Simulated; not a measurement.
# SiC (Moissanite): a point defect seen from the nuclei (Pb on a C site), part 2 of 4

How do the nuclei near a point defect see it? The defect is Pb on a C site in SiC (Moissanite) (cell charge -2), first unrelaxed. The cell is a supercell built from a structure deposited in the COD. Planned: a single point, then a relaxation, then a check of xc, then r2SCAN.

DFT, PBE, plane-wave PAW, default files, scalar-relativistic, as far as a step names no other.

### 3 Ions relaxed

Contents of input.yaml:

```yaml
crystal:
  lattice:
    - [6.152, 0.0, 0.0]
    - [-3.076, 5.327788284, 0.0]
    - [0.0, 0.0, 10.096]
  atoms:
    - { symbol: Si, position: [0.1666666666, 0.3333333334, 0.0] }
    - { symbol: Si, position: [0.1666666666, 0.3333333334, 0.5] }
    - { symbol: Si, position: [0.1666666666, 0.8333333334, 0.0] }
    - { symbol: Si, position: [0.1666666666, 0.8333333334, 0.5] }
    - { symbol: Si, position: [0.6666666666, 0.3333333334, 0.0] }
    - { symbol: Si, position: [0.6666666666, 0.3333333334, 0.5] }
    - { symbol: Si, position: [0.6666666666, 0.8333333334, 0.0] }
    - { symbol: Si, position: [0.6666666666, 0.8333333334, 0.5] }
    - { symbol: Si, position: [0.3333333334, 0.1666666666, 0.25] }
    - { symbol: Si, position: [0.3333333334, 0.1666666666, 0.75] }
    - { symbol: Si, position: [0.3333333334, 0.6666666666, 0.25] }
    - { symbol: Si, position: [0.3333333334, 0.6666666666, 0.75] }
    - { symbol: Si, position: [0.8333333334, 0.1666666666, 0.25] }
    - { symbol: Si, position: [0.8333333334, 0.1666666666, 0.75] }
    - { symbol: Si, position: [0.8333333334, 0.6666666666, 0.25] }
    - { symbol: Si, position: [0.8333333334, 0.6666666666, 0.75] }
    - { symbol: Pb, position: [0.1666666666, 0.3333333334, 0.1925] }
    - { symbol: C, position: [0.1666666666, 0.3333333334, 0.6925] }
    - { symbol: C, position: [0.1666666666, 0.8333333334, 0.1925] }
    - { symbol: C, position: [0.1666666666, 0.8333333334, 0.6925] }
    - { symbol: C, position: [0.6666666666, 0.3333333334, 0.1925] }
    - { symbol: C, position: [0.6666666666, 0.3333333334, 0.6925] }
    - { symbol: C, position: [0.6666666666, 0.8333333334, 0.1925] }
    - { symbol: C, position: [0.6666666666, 0.8333333334, 0.6925] }
    - { symbol: C, position: [0.3333333334, 0.1666666666, 0.4425] }
    - { symbol: C, position: [0.3333333334, 0.1666666666, 0.9425] }
    - { symbol: C, position: [0.3333333334, 0.6666666666, 0.4425] }
    - { symbol: C, position: [0.3333333334, 0.6666666666, 0.9425] }
    - { symbol: C, position: [0.8333333334, 0.1666666666, 0.4425] }
    - { symbol: C, position: [0.8333333334, 0.1666666666, 0.9425] }
    - { symbol: C, position: [0.8333333334, 0.6666666666, 0.4425] }
    - { symbol: C, position: [0.8333333334, 0.6666666666, 0.9425] }
total_charge: -2
kpoints:
  mp_grid: { grid: [4, 4, 2] }
scf:
  occupations: { method: fermi_dirac, width: 0.01 }
hamiltonian:
  xc: pbe
  pseudopotentials: { kind: paw }
output:
  forces: true
  stress: true
  populations: true
  efg: { contact_densities: true }
relax:
  f_tol: 0.03
  max_steps: 40
```

Started as:

```console
$ dft run input.yaml --threads 1 --pin off --max-ram 3072MiB --backend cpu --events-out ev --progress --plain --runs-dir out
```

What it wrote:

```text
Warning: output.stress: scf.convergence.dr2_threshold = 1e-7 eV (the SCF's general default) is looser than the 3.2e-9 eV advised for a printed stress (1e-10 eV for each atom of the cell: 32). What an SCF threshold leaves in a stress goes as its square root, and in the free energy as the threshold itself, and one threshold admits the most on a small cell: of the crystals measured, under no hybrid functional and no lock of the moments, on runs that ended without the residual-converged pass, on stresses that held no estimate of that error, the worst erred by over 100 MPa in a component at 1e-7 eV an atom and by under 5 at 1e-10. Every solve of this run answers to scf.convergence.dr2_threshold, and the tensor of one is reported: a single SCF on the reported geometry and on this run's grids (its basis.xc_grid and basis.ecutrho_ratio typed), with scf.convergence.dr2_threshold at 3.2e-9 eV or tighter, prints it and tightens no other solve. Else set scf.convergence.dr2_threshold to 3.2e-9 eV or tighter. The threshold is an SCF's pass mark: one that does not reach it within its budget of iterations ends unconverged, or closes short of it on a stop that the run arms, and scf.convergence.dr2_threshold's page says what that costs each kind of run
Warning: RAYON_NUM_THREADS=1 ignored (pool sized by the plan → 1); use --threads N
Pb: output.efg is read without spin–orbit coupling, which moves field gradients at and beside such atoms by some per cent and up to a factor of two; PAW files take it under magnetization.noncollinear and magnetization.spin_orbit
[... 10 set-up lines as earlier in the session ...]
Crystal: 32 atoms, lattice volume = 330.912 Å³
Basis set: ecut = 420 eV, 6459 PW (Γ), exchange–correlation on 90×90×144 points (8 copies of the dense FFT grid, shifted against one another)
Bands: 102, of which v1, the nominal top of the filled ones, is band 70 counted from 1 (69 counted from 0)
[... 2 set-up lines as earlier in the session ...]
k-points: 8 of 32 (time reversal used)
[... 10 set-up lines as earlier in the session ...]
SCF iter   1: F=—  HF=-25802.294020 eV  |F-HF|=—  |Δ(HF+E_count)|=         —  Δρ=3.10e-2  dr2=2.67e1  ethr=1.77e-3  ⟨swp⟩=9.2  Hψ=4854  notcnv=0  defer=88
preconditioner: auto → Resta (q_TF=auto, 2.364 Å⁻¹)  ε∞=4.7  [insulator: Δε(μ)=0.031 eV  Ē_g=12.510 eV  σ=0.010 eV  W_gap=0.65  n_scr=72 (ndim 8)  ℏωp=24.2 eV  f_vac=0.000  D(μ)=7.09/eV (n_scr^D=36)  ε∞_Penn≈4.7]
SCF iter   2: F=—  HF=-25797.674858 eV  |F-HF|=—  |Δ(HF+E_count)|=    4.62e0  Δρ=1.34e-2  dr2=2.20e0  ethr=1.77e-3  ⟨swp⟩=4.4  Hψ=1561  notcnv=0  defer=178
preconditioner: auto → Kerker (q_TF=auto, 2.364 Å⁻¹)  [metal: Δε(μ)=0.024 eV  Ē_g=12.850 eV  σ=0.010 eV  W_gap=0.44  n_scr=72 (ndim 8)  ℏωp=24.2 eV  f_vac=0.000  D(μ)=8.73/eV (n_scr^D=54)]
SCF iter   3: F=—  HF=-25797.162118 eV  |F-HF|=—  |Δ(HF+E_count)|=   5.13e-1  Δρ=7.00e-3  dr2=7.69e-1  ethr=1.57e-3  ⟨swp⟩=4.5  Hψ=1265  notcnv=0  defer=176
SCF iter   4: F=—  HF=-25797.014546 eV  |F-HF|=—  |Δ(HF+E_count)|=   1.48e-1  Δρ=3.41e-3  dr2=1.75e-1  ethr=5.49e-4  ⟨swp⟩=4.6  Hψ=1158  notcnv=0  defer=176
SCF iter   5: F=—  HF=-25796.977307 eV  |F-HF|=—  |Δ(HF+E_count)|=   3.72e-2  Δρ=9.46e-4  dr2=8.87e-3  ethr=1.25e-4  ⟨swp⟩=4.9  Hψ=1440  notcnv=0  defer=176
SCF iter   6: F=—  HF=-25796.976205 eV  |F-HF|=—  |Δ(HF+E_count)|=   1.10e-3  Δρ=3.64e-4  dr2=9.71e-4  ethr=6.34e-6  ⟨swp⟩=4.6  Hψ=1574  notcnv=0  defer=177
SCF iter   7: F=—  HF=-25796.976092 eV  |F-HF|=—  |Δ(HF+E_count)|=   1.13e-4  Δρ=1.06e-4  dr2=1.12e-4  ethr=6.94e-7  ⟨swp⟩=3.0  Hψ=1299  notcnv=0  defer=177
SCF iter   8: F=—  HF=-25796.976084 eV  |F-HF|=—  |Δ(HF+E_count)|=   8.21e-6  Δρ=3.98e-5  dr2=3.05e-5  ethr=8.03e-8  ⟨swp⟩=3.5  Hψ=1360  notcnv=0  defer=177
SCF iter   9: F=-25796.976080 eV  HF=-25796.976081 eV  |F-HF|=9.37e-7  |Δ(HF+E_count)|=   2.77e-6  Δρ=1.34e-5  dr2=1.48e-6  ethr=1.61e-8  ⟨swp⟩=5.1  Hψ=2464  notcnv=0
SCF 1 converged in 9 iterations: F = -25796.976080 eV  dr2 = 1.48e-6
relax step   1: F+E_penalty+E_count = -25796.97608017 eV  Δ(F+E_penalty+E_count) = +0.000e0 eV  max|allowed force component| = 2.187e1 eV/Å  Δτ_max = 0.0000 Å  (9 SCF iters, dr2 threshold 2.25e-5 eV, accepted)
Initial density: handed on by an earlier stage of this run
Initial wavefunctions: those handed on with the density
iter 1 solved again at ethr=9.52e-4 eV; its pass at ethr=3.10e-3 eV (dr2=1.33e0 eV) is discarded
SCF iter   1: F=—  HF=-25808.422270 eV  |F-HF|=—  |Δ(HF+E_count)|=         —  Δρ=1.34e-2  dr2=1.36e0  ethr=9.52e-4  ⟨swp⟩=1.0  Hψ=4485  notcnv=0  defer=146
preconditioner: auto → Kerker (q_TF=auto, 2.364 Å⁻¹)  [metal: Δε(μ)=0.014 eV  Ē_g=12.768 eV  σ=0.010 eV  W_gap=0.30  n_scr=72 (ndim 8)  ℏωp=24.2 eV  f_vac=0.000  D(μ)=6.84/eV (n_scr^D=36)]
SCF iter   2: F=—  HF=-25808.287235 eV  |F-HF|=—  |Δ(HF+E_count)|=   1.35e-1  Δρ=7.36e-3  dr2=4.76e-1  ethr=9.52e-4  ⟨swp⟩=2.0  Hψ=640  notcnv=0  defer=146
preconditioner: auto → Resta (q_TF=auto, 2.364 Å⁻¹)  ε∞=4.6  [insulator: Δε(μ)=0.102 eV  Ē_g=12.750 eV  σ=0.010 eV  W_gap=0.84  n_scr=72 (ndim 8)  ℏωp=24.2 eV  f_vac=0.000  D(μ)=5.24/eV (n_scr^D=22)  ε∞_Penn≈4.6]
SCF iter   3: F=—  HF=-25808.232919 eV  |F-HF|=—  |Δ(HF+E_count)|=   5.43e-2  Δρ=1.71e-3  dr2=1.97e-2  ethr=3.40e-4  ⟨swp⟩=3.8  Hψ=1329  notcnv=0  defer=171
SCF iter   4: F=—  HF=-25808.230826 eV  |F-HF|=—  |Δ(HF+E_count)|=   2.09e-3  Δρ=5.66e-4  dr2=7.31e-3  ethr=1.41e-5  ⟨swp⟩=3.0  Hψ=1641  notcnv=0  defer=184
SCF iter   5: F=—  HF=-25808.230255 eV  |F-HF|=—  |Δ(HF+E_count)|=   5.71e-4  Δρ=2.74e-4  dr2=6.39e-4  ethr=5.22e-6  ⟨swp⟩=2.5  Hψ=862  notcnv=0  defer=184
SCF iter   6: F=—  HF=-25808.230152 eV  |F-HF|=—  |Δ(HF+E_count)|=   1.03e-4  Δρ=1.05e-4  dr2=7.52e-5  ethr=4.56e-7  ⟨swp⟩=2.6  Hψ=1117  notcnv=0  defer=184
SCF iter   7: F=-25808.230116 eV  HF=-25808.230141 eV  |F-HF|=2.45e-5  |Δ(HF+E_count)|=   1.15e-5  Δρ=3.48e-5  dr2=2.70e-5  ethr=5.37e-8  ⟨swp⟩=5.0  Hψ=2406  notcnv=0
SCF 2 converged in 7 iterations: F = -25808.230116 eV  dr2 = 2.70e-5
relax step   2: F+E_penalty+E_count = -25808.23011636 eV  Δ(F+E_penalty+E_count) = -1.125e1 eV  max|allowed force component| = 7.944e0 eV/Å  Δτ_max = 0.1950 Å  (7 SCF iters, dr2 threshold 1.00e-4 eV, accepted)
iter 1 solved again at ethr=1.80e-3 eV; its pass at ethr=3.10e-3 eV (dr2=2.52e0 eV) is discarded
SCF iter   1: F=—  HF=-25812.526217 eV  |F-HF|=—  |Δ(HF+E_count)|=         —  Δρ=1.68e-2  dr2=2.53e0  ethr=1.80e-3  ⟨swp⟩=1.0  Hψ=4520  notcnv=0  defer=57
preconditioner: auto → Resta (q_TF=auto, 2.364 Å⁻¹)  ε∞=4.7  [insulator: Δε(μ)=0.180 eV  Ē_g=12.610 eV  σ=0.010 eV  W_gap=1.00  n_scr=72 (ndim 8)  ℏωp=24.2 eV  f_vac=0.000  D(μ)=0.00/eV (n_scr^D=0)  ε∞_Penn≈4.7]
SCF iter   2: F=—  HF=-25812.119535 eV  |F-HF|=—  |Δ(HF+E_count)|=   4.07e-1  Δρ=7.70e-3  dr2=2.60e-1  ethr=1.80e-3  ⟨swp⟩=2.0  Hψ=822  notcnv=0  defer=57
SCF iter   3: F=—  HF=-25812.088509 eV  |F-HF|=—  |Δ(HF+E_count)|=   3.10e-2  Δρ=3.86e-3  dr2=4.83e-2  ethr=1.86e-4  ⟨swp⟩=2.6  Hψ=1019  notcnv=0  defer=192
SCF iter   4: F=—  HF=-25812.083938 eV  |F-HF|=—  |Δ(HF+E_count)|=   4.57e-3  Δρ=6.83e-4  dr2=1.69e-3  ethr=3.45e-5  ⟨swp⟩=3.1  Hψ=1205  notcnv=0  defer=192
SCF iter   5: F=—  HF=-25812.084004 eV  |F-HF|=—  |Δ(HF+E_count)|=   6.52e-5  Δρ=1.75e-4  dr2=2.29e-4  ethr=1.20e-6  ⟨swp⟩=2.8  Hψ=1107  notcnv=0  defer=192
SCF iter   6: F=-25812.084004 eV  HF=-25812.084006 eV  |F-HF|=1.54e-6  |Δ(HF+E_count)|=   2.05e-6  Δρ=4.99e-5  dr2=1.01e-5  ethr=7.14e-8  ⟨swp⟩=3.0  Hψ=2776  notcnv=0
SCF 3 converged in 6 iterations: F = -25812.084004 eV  dr2 = 1.01e-5
relax step   3: F+E_penalty+E_count = -25812.08400414 eV  Δ(F+E_penalty+E_count) = -3.854e0 eV  max|allowed force component| = 2.729e0 eV/Å  Δτ_max = 0.1642 Å  (6 SCF iters, dr2 threshold 1.00e-4 eV, accepted)
[... 10 lines left out ...]
relax step   4: F+E_penalty+E_count = -25813.05948619 eV  Δ(F+E_penalty+E_count) = -9.755e-1 eV  max|allowed force component| = 6.606e-1 eV/Å  Δτ_max = 0.1085 Å  (6 SCF iters, dr2 threshold 1.00e-4 eV, accepted)
[... 10 lines left out ...]
relax step   5: F+E_penalty+E_count = -25813.08582629 eV  Δ(F+E_penalty+E_count) = -2.634e-2 eV  max|allowed force component| = 9.034e-1 eV/Å  Δτ_max = 0.0473 Å  (6 SCF iters, dr2 threshold 2.73e-5 eV, accepted)
[... 6 lines left out ...]
relax step   6: F+E_penalty+E_count = -25813.12491852 eV  Δ(F+E_penalty+E_count) = -3.909e-2 eV  max|allowed force component| = 8.052e-2 eV/Å  Δτ_max = 0.0227 Å  (4 SCF iters, dr2 threshold 5.10e-5 eV, accepted)
SCF iter   1: F=—  HF=-25813.125271 eV  |F-HF|=—  |Δ(HF+E_count)|=         —  Δρ=4.52e-4  dr2=6.95e-4  ethr=3.07e-5  ⟨swp⟩=3.6  Hψ=1540  notcnv=0  defer=186
preconditioner: auto → Kerker (q_TF=auto, 2.364 Å⁻¹)  [metal: Δε(μ)=0.016 eV  Ē_g=12.501 eV  σ=0.010 eV  W_gap=0.37  n_scr=72 (ndim 8)  ℏωp=24.2 eV  f_vac=0.000  D(μ)=12.88/eV (n_scr^D=98)]
SCF iter   2: F=—  HF=-25813.125127 eV  |F-HF|=—  |Δ(HF+E_count)|=   1.44e-4  Δρ=2.52e-4  dr2=2.23e-4  ethr=4.96e-7  ⟨swp⟩=2.0  Hψ=1125  notcnv=0  defer=186
SCF iter   3: F=—  HF=-25813.125067 eV  |F-HF|=—  |Δ(HF+E_count)|=   5.96e-5  Δρ=3.66e-5  dr2=8.63e-6  ethr=1.60e-7  ⟨swp⟩=2.0  Hψ=1032  notcnv=0  defer=186
SCF iter   4: F=—  HF=-25813.125347 eV  |F-HF|=—  |Δ(HF+E_count)|=   2.79e-4  Δρ=1.57e-5  dr2=1.42e-6  ethr=6.17e-9  ⟨swp⟩=2.0  Hψ=1048  notcnv=0  defer=186
SCF iter   5: F=—  HF=-25813.125346 eV  |F-HF|=—  |Δ(HF+E_count)|=   1.49e-7  Δρ=6.24e-6  dr2=5.46e-7  ethr=1.01e-9  ⟨swp⟩=2.1  Hψ=1045  notcnv=0  defer=186
SCF iter   6: F=-25813.125346 eV  HF=-25813.125346 eV  |F-HF|=2.99e-8  |Δ(HF+E_count)|=   4.89e-8  Δρ=2.10e-6  dr2=4.34e-8  ethr=7.14e-11  ⟨swp⟩=3.0  Hψ=3002  notcnv=0
SCF 7 converged in 6 iterations: F = -25813.125346 eV  dr2 = 4.34e-8
relax step   7: F+E_penalty+E_count = -25813.12534641 eV  Δ(F+E_penalty+E_count) = -4.279e-4 eV  max|allowed force component| = 2.799e-2 eV/Å  Δτ_max = 0.0036 Å  (6 SCF iters, accepted)
NSCF: frozen V_eff on 8 k-points
the band table was solved once a step of the walk had ended and its energy, with any forces and stress, was formed, with the checks that follow a solve (4693 applications of the Hamiltonian). They found nothing against the state; the energy, forces and stress were not computed again (output.eigenvalues in the input reference)
SCF converged after 6 iterations
Free energy (F): -25813.125346 eV
Harris-Foulkes:  -25813.125346 eV  (|F-HF|=2.99e-8)
Internal energy: -25813.121289 eV  (E = F + TS)
E sigma→0 (E₀):  -25813.123318 eV
Entropy (-TS):   -0.004057 eV (-0.127 meV/atom)
Fermi energy:    13.300072 eV
--- Per-component energies (eV) ---
[... 15 lines left out ...]
--- Forces (eV/Å), atoms counted from 1 ---
  atom   1  Si     0.00000000    -0.00000000    -0.00008360
  atom   2  Si     0.00000000    -0.00000000     0.01094018
  atom   3  Si     0.00406433     0.00234654    -0.00936329
  atom   4  Si    -0.01812061    -0.01046194     0.02480331
  atom   5  Si     0.00000000    -0.00469309    -0.00936329
  atom   6  Si     0.00000000     0.02092388     0.02480331
[... 26 lines left out ...]
  max |Σ_I F_I| component: 1.92e-5 eV/Å
--- Stress (GPa, compression-positive) ---
       14.635543      -0.000000       0.000000
       -0.000000      14.635543      -0.000000
        0.000000      -0.000000      18.426736
  P = ⅓ Tr σ = 15.8993 GPa (158.993 kbar)
--- PAW observables at the nuclei: V_zz in 10²¹ V/m², potentials from the cell's mean, atoms counted from 1 ---
  atom   1  Si V_zz =    -0.482401   η = 0.0000   by run symmetry: allowed
            electrostatic potential = -1364.059721 V   contact ρ = 12807.874559 e/Å³
  atom   2  Si V_zz =    +1.906333   η = 0.0000   by run symmetry: allowed
            electrostatic potential = -1363.501346 V   contact ρ = 12807.684998 e/Å³
  atom   3  Si V_zz =    -1.004178   η = 0.4976   by run symmetry: allowed
            electrostatic potential = -1363.368406 V   contact ρ = 12807.452512 e/Å³
  atom   4  Si V_zz =    -0.358480   η = 0.6695   by run symmetry: allowed
            electrostatic potential = -1363.545400 V   contact ρ = 12807.066281 e/Å³
  atom   5  Si V_zz =    -1.004178   η = 0.4976   by run symmetry: allowed
            electrostatic potential = -1363.368406 V   contact ρ = 12807.452513 e/Å³
  atom   6  Si V_zz =    -0.358480   η = 0.6695   by run symmetry: allowed
            electrostatic potential = -1363.545400 V   contact ρ = 12807.066280 e/Å³
  atom   7  Si V_zz =    -1.004178   η = 0.4976   by run symmetry: allowed
            electrostatic potential = -1363.368406 V   contact ρ = 12807.452512 e/Å³
  atom   8  Si V_zz =    -0.358480   η = 0.6695   by run symmetry: allowed
            electrostatic potential = -1363.545400 V   contact ρ = 12807.066281 e/Å³
  atom   9  Si V_zz =    -3.426706   η = 0.1411   by run symmetry: allowed
            electrostatic potential = -1364.502012 V   contact ρ = 12806.915615 e/Å³
  atom  10  Si V_zz =    +0.963667   η = 0.3378   by run symmetry: allowed
            electrostatic potential = -1363.486969 V   contact ρ = 12807.510425 e/Å³
  atom  11  Si V_zz =    -3.426706   η = 0.1411   by run symmetry: allowed
            electrostatic potential = -1364.502012 V   contact ρ = 12806.915616 e/Å³
  atom  12  Si V_zz =    +0.963667   η = 0.3378   by run symmetry: allowed
            electrostatic potential = -1363.486969 V   contact ρ = 12807.510425 e/Å³
  atom  13  Si V_zz =    -3.426706   η = 0.1411   by run symmetry: allowed
            electrostatic potential = -1364.502012 V   contact ρ = 12806.915615 e/Å³
  atom  14  Si V_zz =    +0.963667   η = 0.3378   by run symmetry: allowed
            electrostatic potential = -1363.486969 V   contact ρ = 12807.510425 e/Å³
  atom  15  Si V_zz =    +1.124095   η = 0.0000   by run symmetry: allowed
            electrostatic potential = -1363.658030 V   contact ρ = 12807.419839 e/Å³
  atom  16  Si V_zz =    -0.805072   η = 0.0000   by run symmetry: allowed
            electrostatic potential = -1363.494287 V   contact ρ = 12807.195741 e/Å³
  atom  17  Pb V_zz =    -1.527359   η = 0.0000   by run symmetry: allowed
            electrostatic potential = -17481.650639 V   contact ρ = 16532057.261209 e/Å³
  atom  18  C  V_zz =    -0.074105   η = 0.0000   by run symmetry: allowed
            electrostatic potential = -419.854545 V   contact ρ = 867.064109 e/Å³
  atom  19  C  V_zz =    -1.341476   η = 0.4733   by run symmetry: allowed
            electrostatic potential = -420.589317 V   contact ρ = 867.447148 e/Å³
  atom  20  C  V_zz =    -0.356775   η = 0.2864   by run symmetry: allowed
            electrostatic potential = -420.096215 V   contact ρ = 867.107111 e/Å³
  atom  21  C  V_zz =    -1.341476   η = 0.4733   by run symmetry: allowed
            electrostatic potential = -420.589317 V   contact ρ = 867.447148 e/Å³
  atom  22  C  V_zz =    -0.356775   η = 0.2864   by run symmetry: allowed
            electrostatic potential = -420.096215 V   contact ρ = 867.107111 e/Å³
  atom  23  C  V_zz =    -1.341476   η = 0.4733   by run symmetry: allowed
            electrostatic potential = -420.589317 V   contact ρ = 867.447148 e/Å³
  atom  24  C  V_zz =    -0.356775   η = 0.2864   by run symmetry: allowed
            electrostatic potential = -420.096215 V   contact ρ = 867.107111 e/Å³
  atom  25  C  V_zz =    -0.931468   η = 0.3268   by run symmetry: allowed
            electrostatic potential = -420.147737 V   contact ρ = 867.330846 e/Å³
  atom  26  C  V_zz =    -0.712235   η = 0.6629   by run symmetry: allowed
            electrostatic potential = -420.081544 V   contact ρ = 867.032496 e/Å³
  atom  27  C  V_zz =    -0.931468   η = 0.3268   by run symmetry: allowed
            electrostatic potential = -420.147737 V   contact ρ = 867.330846 e/Å³
  atom  28  C  V_zz =    -0.712235   η = 0.6629   by run symmetry: allowed
            electrostatic potential = -420.081544 V   contact ρ = 867.032496 e/Å³
  atom  29  C  V_zz =    -0.931468   η = 0.3268   by run symmetry: allowed
            electrostatic potential = -420.147737 V   contact ρ = 867.330846 e/Å³
  atom  30  C  V_zz =    -0.712235   η = 0.6629   by run symmetry: allowed
            electrostatic potential = -420.081544 V   contact ρ = 867.032496 e/Å³
  atom  31  C  V_zz =    +0.171154   η = 0.0000   by run symmetry: allowed
            electrostatic potential = -419.785575 V   contact ρ = 867.156032 e/Å³
  atom  32  C  V_zz =    -0.119120   η = 0.0000   by run symmetry: allowed
            electrostatic potential = -420.040070 V   contact ρ = 867.022855 e/Å³
--- Band table (eV; the first three rows and the last of 8) ---
[... 4 lines left out ...]
--- Relaxed structure (7 steps of the walk, 7 accepted, 0 SCFs on fresh bases) ---
  F+E_penalty+E_count = -25813.12534641 eV   max|allowed force component| = 2.799e-2 eV/Å
  atoms:
[... 32 lines left out ...]
--- Löwdin populations: 32 sites ---
  site symbol       q [e]
[... 32 lines left out ...]
  spilling = 0.012815 (of n_electrons = 140.000000)
```

It took 3.1 min on 1 thread of Arm Neoverse V1, shared host; peak memory 0.73 GiB.

Step by step:

| step | energy change (eV) | largest force component (eV/Å) |
| --- | --- | --- |
| 1 | 0.0000 | 21.868 |
| 2 | -11.2540 | 7.944 |
| 3 | -15.1079 | 2.729 |
| 4 | -16.0834 | 0.661 |
| 5 | -16.1097 | 0.903 |
| 6 | -16.1488 | 0.081 |
| 7 | -16.1493 | 0.028 |

Atom 11 and its like (Si) moved farthest, 0.487 Å; the mean move was 0.116 Å.

State: no gap over 0.1 eV on the mesh, largest force 0.032 eV/Å, pressure 15.9 GPa.

What changed since step 2 (V_zz in 10²¹ V/m²; 10 of 16 rows, with the four largest changes of size):

| site | atoms | V_zz, PBE | V_zz, PBE relaxed | η, PBE | η, PBE relaxed |
| --- | --- | --- | --- | --- | --- |
| Pb | 17 | 18.71 | -1.53 | 0.00 | 0.00 |
| Si9 | 9, 11, 13 | -4.76 | -3.43 | 0.55 | 0.14 |
| Si1 | 1 | -2.89 | -0.48 | 0.00 | 0.00 |
| C19 | 19, 21, 23 | -0.55 | -1.34 | 0.57 | 0.47 |
| C25 | 25, 27, 29 | 0.20 | -0.93 | 0.43 | 0.33 |
| C26 | 26, 28, 30 | -0.23 | -0.71 | 0.80 | 0.66 |
| Si2 | 2 | 1.52 | 1.91 | 0.00 | 0.00 |
| Si15 | 15 | 1.78 | 1.12 | 0.00 | 0.00 |
| Si3 | 3, 5, 7 | 1.74 | -1.00 | 0.15 | 0.50 |
| Si4 | 4, 6, 8 | 1.70 | -0.36 | 0.02 | 0.67 |

The printed gradients, by site: 11 of 16, those nearest the defect, the farthest of each element and the two largest gradients.

| site | atoms | distance from the defect (Å) | V_zz (10²¹ V/m²) | η | C_Q (MHz) |
| --- | --- | --- | --- | --- | --- |
| Pb | 17 | 0.00 | -1.53 | 0.00 | – |
| Si1 | 1 | 2.32 | -0.48 | 0.00 | – |
| Si9 | 9, 11, 13 | 2.35 | -3.43 | 0.14 | – |
| C19 | 19, 21, 23 | 3.08 | -1.34 | 0.47 | – |
| Si2 | 2 | 3.13 | 1.91 | 0.00 | – |
| C25 | 25, 27, 29 | 3.20 | -0.93 | 0.33 | – |
| C26 | 26, 28, 30 | 3.24 | -0.71 | 0.66 | – |
| Si15 | 15 | 3.60 | 1.12 | 0.00 | – |
| Si3 | 3, 5, 7 | 3.64 | -1.00 | 0.50 | – |
| Si16 | 16 | 5.67 | -0.81 | 0.00 | – |
| C20 | 20, 22, 24 | 5.89 | -0.36 | 0.29 | – |

Direction of the V_zz axis (Cartesian unit vector):

| site | atom | x | y | z |
| --- | --- | --- | --- | --- |
| Si1 | 1 | 0.00 | 0.00 | 1.00 |
| Si2 | 2 | 0.00 | 0.00 | 1.00 |
| Si3 | 3 | -0.28 | -0.16 | 0.95 |
| Si4 | 4 | -0.03 | -0.02 | 1.00 |
| Si9 | 9 | 0.82 | -0.47 | 0.32 |
| Si10 | 10 | 0.82 | -0.47 | -0.32 |
| Si15 | 15 | 0.00 | 0.00 | 1.00 |
| Si16 | 16 | 0.00 | 0.00 | 1.00 |
| Pb | 17 | 0.00 | 0.00 | 1.00 |
| C18 | 18 | 0.00 | 0.00 | 1.00 |


(Continued in part 3 of 4.)
